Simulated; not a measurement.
Here is a calculation.

Contents of input.yaml:

```yaml
crystal:
  lattice:
    - [1.3876679665, 0.801170474, 4.6447711807]
    - [-1.3876679665, 0.801170474, 4.6447711807]
    - [0.0, -1.602340948, 4.6447711807]
  atoms:
    - { symbol: Pd, position: [0.5, 0.5, 0.5] }
    - { symbol: Mo, position: [0.0, 0.0, 0.0] }
hamiltonian:
  xc: pbe
  pseudopotentials: { kind: paw_fr }
magnetization:
  noncollinear: true
  spin_orbit: true
kpoints:
  mp_grid: { grid: [8, 8, 8] }
  band_path:
    path:
      - [[0.0, 0.0, 0.0], [0.5, 0.0, 0.0], [0.5, 0.1865015643, -0.1865015643]]
      - [[0.8134984357, 0.5, 0.1865015643], [0.5, 0.5, 0.5], [0.0, 0.0, 0.0], [0.3432507822, 0.0, -0.3432507822]]
      - [[0.6567492178, 0.3432507822, 0.0], [0.5, 0.5, 0.0], [0.6567492178, 0.6567492178, 0.1865015643], [0.5, 0.5, 0.5]]
      - [[0.5, 0.0, 0.0], [0.8134984357, 0.3432507822, 0.3432507822]]
    npoints: 14
scf:
  occupations: { method: fermi_dirac, width: 0.05 }
  n_extra_bands: 6
output:
  forces: true
  stress: true
  eigenvalues: true
  fatbands: false
```

Potentials or basis: built-in PAW.

Run with:

```sh
$ dft run input.yaml --threads 2 --pin off --max-ram 5632MiB --backend cpu --events-out ev --progress --plain --runs-dir out
```

Q: Predict the pressure.

A: -1.2 GPa.

Q: Predict the band gap on the k mesh.

A: None (metal or under the smearing width).

Stress tensor (GPa, compression positive):
```
-1.78  0.00  0.00
 0.00 -1.78  0.00
 0.00  0.00  0.05
```

Cost: the PBE band structure with spin-orbit coupling behind this (2 atoms in its input) took 9.1 s (wall time) on 2 threads of Intel Xeon Platinum 8488C (Sapphire Rapids), with a peak memory of 0.54 GiB. The host was shared, and the program was a development build.
